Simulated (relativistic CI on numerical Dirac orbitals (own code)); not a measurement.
**At XXVI (At²⁵⁺): levels and lines**

Aim: the low levels of At²⁵⁺, their labels and the strongest lines; runs with one setting changed show what the result hangs on.

The numbers are computed with relativistic CI on numerical Dirac orbitals (own code) version 2 (Dirac-Coulomb-Breit CI, KLI orbitals optimised for each configuration, model QED (radiative potential, 1s self-energy scaled to tabulated hydrogen-like ionisation energies)), except any that are marked as measured or tabulated.

### 1 The system

```
ion                       : At²⁵⁺ (At XXVI)
nuclear charge            : 85
electrons                 : 60
isotope                   : A = 210
first configuration typed : [Kr] 4d10 4f14
```

The outer shells:

first configuration typed
```
[Kr] core
4d [↑↓][↑↓][↑↓][↑↓][↑↓]
4f [↑↓][↑↓][↑↓][↑↓][↑↓][↑↓][↑↓]
```

### 2 CI with the chosen configurations

Settings, as recorded:

```ini
atom At  Z=85  charge=25  electrons=60
nucleus A=210  rms_radius_fm=5.5391
hamiltonian dirac-coulomb  breit=on  qed=on  c_scale=1
orbitals kli  potential=per-configuration
slater_scale 1
correlation none
mixing on
configurations
  [Kr] 4d10 4f14
  [Kr] 4d10 4f13 5s
  [Kr] 4d10 4f12 5s2
  [Kr] 4d10 4f13 5p
  [Kr] 4d10 4f12 5s 5p
  [Kr] 4d10 4f12 5p2
  [Kr] 4d10 4f12 5s 5d
  [Kr] 4d10 4f13 5d
  [Kr] 4d10 4f12 5p 5d
  [Kr] 4d9 4f13 5s2
  [Kr] 4d9 4f14 5s
  [Kr] 4d10 4f13 5f
  [Kr] 4d10 4f13 6s
  [Kr] 4d9 4f13 5s 5p
  [Kr] 4d10 4f12 5d2
  [Kr] 4d10 4f13 6p
  [Kr] 4d9 4f14 5p
  [Kr] 4d9 4f13 5p2
  [Kr] 4d10 4f13 5g
  [Kr] 4d9 4f13 5s 5d
  [Kr] 4d10 4f13 6d
  [Kr] 4d10 4f13 6f
  [Kr] 4d9 4f13 5p 5d
  [Ar] 3d10 4s2 4p5 4d10 4f13 5s2
  [Kr] 4d10 4f13 7s
  [Kr] 4d8 4f14 5s2
  [Kr] 4d9 4f14 5d
  [Kr] 4d10 4f13 7p
  [Ar] 3d10 4s2 4p5 4d10 4f13 5s 5p
  [Kr] 4d8 4f14 5s 5p
  [Kr] 4d9 4f13 5d2
  [Ar] 3d10 4s2 4p5 4d10 4f14 5s
  [Ar] 3d10 4s2 4p5 4d10 4f13 5p2
  [Kr] 4d9 4f14 5f
  [Kr] 4d8 4f14 5p2
  [Kr] 4d9 4f14 6s
end
```

Results of the run (chosen fields of its result record, rounded):

```text
status: converged
levels [i, E_cm, J2, conf, term, w_term, jj, w_jj, g, tau_s, A_per_gI_MHz, B_per_Q_MHz]:
  - [0, 0, 0, "4p6 4d10 4f14", "1S", 0.9992, "closed", 0.9992, "-", "-", "-", "-"]
  - [1, 597180.06, 8, "4p6 4d10 4f13 5s", "3F*", 0.999, "4f7/2^7 5s", 0.999, 1.247, "-", 1.043e+05, -6819]
  - [2, 603132.84, 6, "4p6 4d10 4f13 5s", "3F*", 0.5381, "4f7/2^7 5s", 0.9868, 1.041, "-", -9.409e+04, -5898]
  - [3, 650519.05, 4, "4p6 4d10 4f13 5s", "3F*", 0.9989, "4f5/2^5 4f7/2^8 5s", 0.9989, 0.6616, 0.0004867, -1.271e+05, -4939]
  - [4, 656221.83, 6, "4p6 4d10 4f13 5s", "1F*", 0.5382, "4f5/2^5 4f7/2^8 5s", 0.9869, 1.035, 0.0003932, 1.374e+05, -6335]
  - [5, 1037502.5, 6, "4p6 4d10 4f13 5p", "3D", 0.5977, "4f7/2^7 5p1/2", 0.9954, 1.214, 3.547e-11, -2.836e+04, -1118]
  - [6, 1042394.6, 8, "4p6 4d10 4f13 5p", "3G", 0.438, "4f7/2^7 5p1/2", 0.9982, 1.075, 3.456e-11, 3.539e+04, -2578]
  - [7, 1092287, 6, "4p6 4d10 4f13 5p", "3G", 0.7639, "4f5/2^5 4f7/2^8 5p1/2", 0.9978, 0.8135, 3.48e-11, 4.864e+04, -1689]
  - [8, 1100883.3, 4, "4p6 4d10 4f13 5p", "3F", 0.409, "4f5/2^5 4f7/2^8 5p1/2", 0.9965, 0.9022, 3.361e-11, -3.527e+04, -1933]
  - [9, 1246841, 12, "4p6 4d10 4f12 5s2", "3H", 0.9628, "4f7/2^6", 0.9459, 1.158, "-", 3572, -8031]
  - [10, 1257819.3, 8, "4p6 4d10 4f12 5s2", "3F", 0.5941, "4f7/2^6", 0.9902, 1.137, 2.278e-06, 3582, 766.5]
  - [11, 1291902.5, 4, "4p6 4d10 4f12 5s2", "1D", 0.4833, "4f7/2^6", 0.8803, 0.948, 1.233e-06, 4065, 4473]
  - [12, 1297146.8, 10, "4p6 4d10 4f12 5s2", "3H", 0.9916, "4f5/2^5 4f7/2^7", 0.9916, 1.029, 0.0002395, 4772, -7131]
  - [13, 1308759.6, 8, "4p6 4d10 4f12 5s2", "3F", 0.3475, "4f5/2^5 4f7/2^7", 0.9728, 1.017, 6.651e-06, 4697, -2137]
  - [14, 1312311, 6, "4p6 4d10 4f12 5s2", "3F", 0.9913, "4f5/2^5 4f7/2^7", 0.9913, 1.08, 4.528e-06, 4224, 2151]
  - [15, 1345097.2, 4, "4p6 4d10 4f12 5s2", "3P", 0.5449, "4f5/2^5 4f7/2^7", 0.7468, 1.13, 1.509e-05, 3748, 2124]
  - [16, 1347700.7, 0, "4p6 4d10 4f12 5s2", "3P", 0.7706, "4f7/2^6", 0.8623, "-", "-", "-", "-"]
  - [17, 1356918, 8, "4p6 4d10 4f12 5s2", "3H", 0.6144, "4f5/2^4 4f7/2^8", 0.9721, 0.8842, 1.447e-05, 6597, -4847]
  - [18, 1359545.7, 12, "4p6 4d10 4f12 5s2", "1I", 0.9623, "4f5/2^5 4f7/2^7", 0.9455, 1.001, 0.0006977, 4876, -1.574e+04]
  - [19, 1368809.3, 2, "4p6 4d10 4f12 5s2", "3P", 0.9902, "4f5/2^5 4f7/2^7", 0.9902, 1.497, 0.0004323, -389.2, -2382]
  - [20, 1381341.4, 10, "4p6 4d10 4f13 5p", "3G", 0.999, "4f7/2^7 5p3/2", 0.999, 1.197, 6.026e-12, 9117, 4.012e+04]
  - [21, 1383597.9, 4, "4p6 4d10 4f13 5p", "3D", 0.497, "4f7/2^7 5p3/2", 0.9658, 1.077, 6.297e-12, -5568, 7926]
  - [22, 1393876.9, 6, "4p6 4d10 4f13 5p", "1F", 0.4346, "4f7/2^7 5p3/2", 0.9934, 1.131, 5.925e-12, 3904, -4.752e+04]
  - [23, 1394036, 4, "4p6 4d10 4f12 5s2", "1D", 0.4828, "4f5/2^4 4f7/2^8", 0.8391, 1.077, 2.093e-08, 5728, 5195]
  - [24, 1403713.4, 8, "4p6 4d10 4f13 5p", "3F", 0.7164, "4f7/2^7 5p3/2", 0.9957, 1.177, 5.656e-12, 7171, -2.753e+04]
  - [25, 1423989.7, 2, "4p6 4d10 4f13 5p", "3D", 0.9979, "4f5/2^5 4f7/2^8 5p3/2", 0.9979, 0.4932, 6.405e-12, -5210, 2962]
  - [26, 1439782.1, 8, "4p6 4d10 4f13 5p", "3G", 0.5343, "4f5/2^5 4f7/2^8 5p3/2", 0.9961, 1.038, 6.014e-12, 1.245e+04, 4.056e+04]
  - [27, 1448540.3, 4, "4p6 4d10 4f13 5p", "3F", 0.5852, "4f5/2^5 4f7/2^8 5p3/2", 0.9656, 0.841, 5.815e-12, 8021, -3.676e+04]
  - [28, 1455650.7, 6, "4p6 4d10 4f13 5p", "3F", 0.4928, "4f5/2^5 4f7/2^8 5p3/2", 0.9959, 0.9933, 5.669e-12, 1.103e+04, -1.956e+04]
  - [29, 1478391.7, 0, "4p6 4d10 4f12 5s2", "1S", 0.7694, "4f5/2^4 4f7/2^8", 0.8621, "-", 6.335e-05, "-", "-"]
  - [30, 1631501.2, 12, "4p6 4d10 4f12 5s 5p", "5G*", 0.463, "4f7/2^6 5s 5p1/2", 0.9462, 1.221, 2.072e-09, 2.837e+04, -1126]
  - [31, 1644179.2, 8, "4p6 4d10 4f12 5s 5p", "5D*", 0.2128, "4f7/2^6 5s 5p1/2", 0.991, 1.2, 4.552e-09, 2.632e+04, 1199]
  - [32, 1664840.7, 14, "4p6 4d10 4f12 5s 5p", "3I*", 0.4099, "4f7/2^6 5s 5p1/2", 0.9294, 1.189, 1.092e-10, 7.928e+04, -1.58e+04]
  - [33, 1665637.2, 12, "4p6 4d10 4f12 5s 5p", "3I*", 0.2852, "4f7/2^6 5s 5p1/2", 0.9113, 1.111, 1.352e-10, -5570, 1.051e+04]
  - [34, 1667338.8, 10, "4p6 4d10 4f12 5s 5p", "5G*", 0.272, "4f7/2^6 5s 5p1/2", 0.8333, 1.143, 1.253e-10, -5.239e+04, -6237]
  - [35, 1676066.4, 10, "4p6 4d10 4f12 5s 5p", "3G*", 0.3262, "4f7/2^6 5s 5p1/2", 0.9192, 1.181, 1.143e-10, 9.143e+04, -1.237e+04]
  - [36, 1676997.5, 6, "4p6 4d10 4f12 5s 5p", "3F*", 0.2435, "4f7/2^6 5s 5p1/2", 0.9324, 1.081, 1.192e-10, -1.172e+05, -3238]
  - [37, 1677644.9, 8, "4p6 4d10 4f12 5s 5p", "3H*", 0.2563, "4f7/2^6 5s 5p1/2", 0.9384, 1.076, 1.183e-10, 7717, 1.477e+04]
  - [38, 1678825.1, 4, "4p6 4d10 4f12 5s 5p", "3F*", 0.2692, "4f7/2^6 5s 5p1/2", 0.8755, 0.9554, 1.674e-08, 5235, 1793]
  - [39, 1688322.7, 10, "4p6 4d10 4f12 5s 5p", "3G*", 0.2891, "4f5/2^5 4f7/2^7 5s 5p1/2", 0.8412, 1.034, 4.462e-10, -1.006e+04, -3850]
  - [40, 1695239.9, 8, "4p6 4d10 4f12 5s 5p", "3G*", 0.2309, "4f5/2^5 4f7/2^7 5s 5p1/2", 0.9499, 1.024, 8.813e-10, 3953, -1410]
  - [41, 1698060.7, 6, "4p6 4d10 4f12 5s 5p", "5G*", 0.377, "4f5/2^5 4f7/2^7 5s 5p1/2", 0.8872, 1.057, 7.207e-10, 1.596e+04, -887]
  - [42, 1706133, 2, "4p6 4d10 4f12 5s 5p", "3D*", 0.47, "4f7/2^6 5s 5p1/2", 0.8219, 0.6697, 1.26e-10, -2.556e+05, -347]
  - [43, 1711413.1, 4, "4p6 4d10 4f12 5s 5p", "3F*", 0.2318, "4f7/2^6 5s 5p1/2", 0.8294, 1.004, 1.08e-10, 8.482e+04, 1.346e+04]
  - [44, 1713304.2, 6, "4p6 4d10 4f12 5s 5p", "3D*", 0.2464, "4f7/2^6 5s 5p1/2", 0.83, 1.167, 1.147e-10, 1.598e+05, -7656]
  - "... 355 more rows left out ..."
lines, the strongest and those to the lowest levels [upper, lower, type, S_au, A_per_s, branching]:
  - [3, 2, "M1", 3.58, 2055, 1]
  - [4, 1, "M1", 3.099, 2457, 0.9663]
  - [109, 9, "E1", 3.488, 2.615e+11, 0.9999]
  - [112, 6, "E1", 1.952, 4.013e+11, 0.9333]
  - [114, 9, "E1", 3.048, 2.78e+11, 0.9869]
  - [144, 7, "E1", 1.563, 3.954e+11, 0.9154]
  - [171, 18, "E1", 3.424, 2.545e+11, 0.9999]
  - [185, 18, "E1", 3.265, 3.098e+11, 0.9992]
  - [295, 32, "E1", 3.27, 4.684e+11, 0.9817]
  - [305, 35, "E1", 1.95, 3.744e+11, 0.7882]
  - [311, 39, "E1", 1.427, 2.835e+11, 0.598]
  - [314, 78, "E1", 4.374, 2.377e+11, 1]
  - [319, 46, "E1", 2.599, 4.227e+11, 0.9273]
  - [364, 1, "E1", 0.2003, 4.973e+11, 0.6049]
  - [367, 57, "E1", 1.632, 2.761e+11, 0.5907]
  - [370, 1, "E1", 0.1593, 3.27e+11, 0.4437]
  - [376, 90, "E1", 3.759, 2.286e+11, 0.9209]
  - [384, 65, "E1", 3.171, 4.479e+11, 0.9601]
n_levels_all: 5034
total_energy [Ha]: -22600.404003
configurations [conf, odd, states, E_av_cm, breit_Ha, qed_Ha, corr_Ha]:
  - ["4p6 4d10 4f14", 0, 1, 3348.82, 27.94, 19.47, "-"]
  - ["4p6 4d10 4f13 5s", 1, 28, 626048, 27.97, 19.49, "-"]
  - ["4p6 4d10 4f12 5s2", 0, 91, 1.33071e+06, 27.99, 19.52, "-"]
  - ["4p6 4d10 4f13 5p", 0, 84, 1.30007e+06, 27.97, 19.47, "-"]
  - ["4p6 4d10 4f12 5s 5p", 1, 1092, 1.98021e+06, 27.99, 19.5, "-"]
  - ["4p6 4d10 4f12 5p2", 0, 1365, 2.68016e+06, 27.99, 19.48, "-"]
  - ["4p6 4d10 4f12 5s 5d", 0, 1820, 2.85385e+06, 27.97, 19.5, "-"]
  - ["4p6 4d10 4f13 5d", 1, 140, 2.15065e+06, 27.95, 19.47, "-"]
  - ["4p6 4d10 4f12 5p 5d", 1, 5460, 3.53299e+06, 27.98, 19.48, "-"]
  - ["4p6 4d9 4f13 5s2", 1, 140, 3.83794e+06, 27.96, 19.52, "-"]
  - ["4p6 4d9 4f14 5s", 0, 20, 3.14598e+06, 27.93, 19.49, "-"]
  - ["4p6 4d10 4f13 5f", 0, 196, 3.02056e+06, 27.94, 19.47, "-"]
  - ["4p6 4d10 4f13 6s", 1, 28, 3.13424e+06, 27.95, 19.48, "-"]
  - ["4p6 4d9 4f13 5s 5p", 0, 1680, 4.48741e+06, 27.96, 19.5, "-"]
  - "... 22 more rows left out ..."
radial 4p6 4d10 4f13 5s [Ha, bohr]: {"<r^-3>(4f)": 49.564, "<r^1>(4f)": 0.39298, "<r^2>(4f)": 0.17954, "<r^4>(4f)": 0.055426, "<r^6>(4f)": 0.02655, "zeta(4f)": 0.069261, "<r^1>(5s)": 0.70502, "<r^2>(5s)": 0.55348, "<r^4>(5s)": 0.4158, "G3(4f,5s)": 0.18355}
ionisation_energy [eV]: 839.979
```

Run time: 11 s. Hardware: 1 thread, shared host.

The same levels in spectroscopic notation (° marks odd parity):

```tsv
level	energy (eV)	LS purity (%)	jj purity (%)	radiative lifetime (s)
4f14 1S0	0.00	100	100	-
4f13 5s 3F°4	74.04	100	100	-
4f13 5s [4f7/2^7 5s] J=3°	74.78	54	99	-
4f13 5s 3F°2	80.65	100	100	0.00049
4f13 5s [4f5/2^5 4f7/2^8 5s] J=3°	81.36	54	99	0.00039
4f13 5p [4f7/2^7 5p1/2] J=3	128.63	60	100	3.5e-11
4f13 5p [4f7/2^7 5p1/2] J=4	129.24	44	100	3.5e-11
4f13 5p [4f5/2^5 4f7/2^8 5p1/2] J=3	135.43	76	100	3.5e-11
4f13 5p [4f5/2^5 4f7/2^8 5p1/2] J=2	136.49	41	100	3.4e-11
4f12 5s2 3H6	154.59	96	95	-
4f12 5s2 [4f7/2^6] J=4	155.95	59	99	2.3e-06
4f12 5s2 [4f7/2^6] J=2	160.18	48	88	1.2e-06
4f12 5s2 3H5	160.83	99	99	0.00024
4f12 5s2 [4f5/2^5 4f7/2^7] J=4	162.27	35	97	6.7e-06
```

Where the configurations lie:

```tsv
configuration	levels among the lowest 60	parity	lowest (eV)	highest (eV)
4f14	1	even	0.00	0.00
4f13 5s	4	odd	74.04	81.36
4f13 5p	12	even	128.63	180.48
4f12 5s2	13	even	154.59	183.30
4f12 5s 5p	30	odd	202.28	218.72
```

Strongest E1 lines among the lowest 400 of 5034 levels, by gA:

```tsv
upper	lower	wavelength (nm)	A (1/s)
4f12 5s 5d [4f7/2^6 5s 5d3/2] J=8	4f12 5s 5p [4f7/2^6 5s 5p1/2] J=7°	9.406	4.68e+11
4f12 5s 5d 3L8	4f12 5s 5p [4f5/2^5 4f7/2^7 5s 5p1/2] J=7°	9.449	4.48e+11
4f12 5s 5d [4f5/2^5 4f7/2^7 5s 5d3/2] J=7	4f12 5s 5p [4f5/2^5 4f7/2^7 5s 5p1/2] J=6°	9.400	4.23e+11
4f12 5s 5d [4f7/2^6 5s 5d3/2] J=6 (iii)	4f12 5s 5p [4f7/2^6 5s 5p1/2] J=5° (ii)	9.328	3.74e+11
4f12 5s 5d 5K9	4f12 5s 5p 5I°8	12.52	2.38e+11
4f12 5s 5d 3F4 (vi)	4f13 5s 3F°4	4.493	4.97e+11
4f13 5d [4f7/2^7 5d3/2] J=5°	4f13 5p [4f7/2^7 5p1/2] J=4	9.641	4.01e+11
4f12 5s 5d 3L7	4f12 5s 5p [4f5/2^5 4f7/2^7 5s 5p1/2] J=6° (ii)	9.277	2.76e+11
4f12 5s 5p 1I°6	4f12 5s2 1I6	11.80	3.1e+11
4f12 5s 5p 3I°7 (ii)	4f12 5s2 3H6	12.17	2.62e+11
```

[end of part 1 of 2]
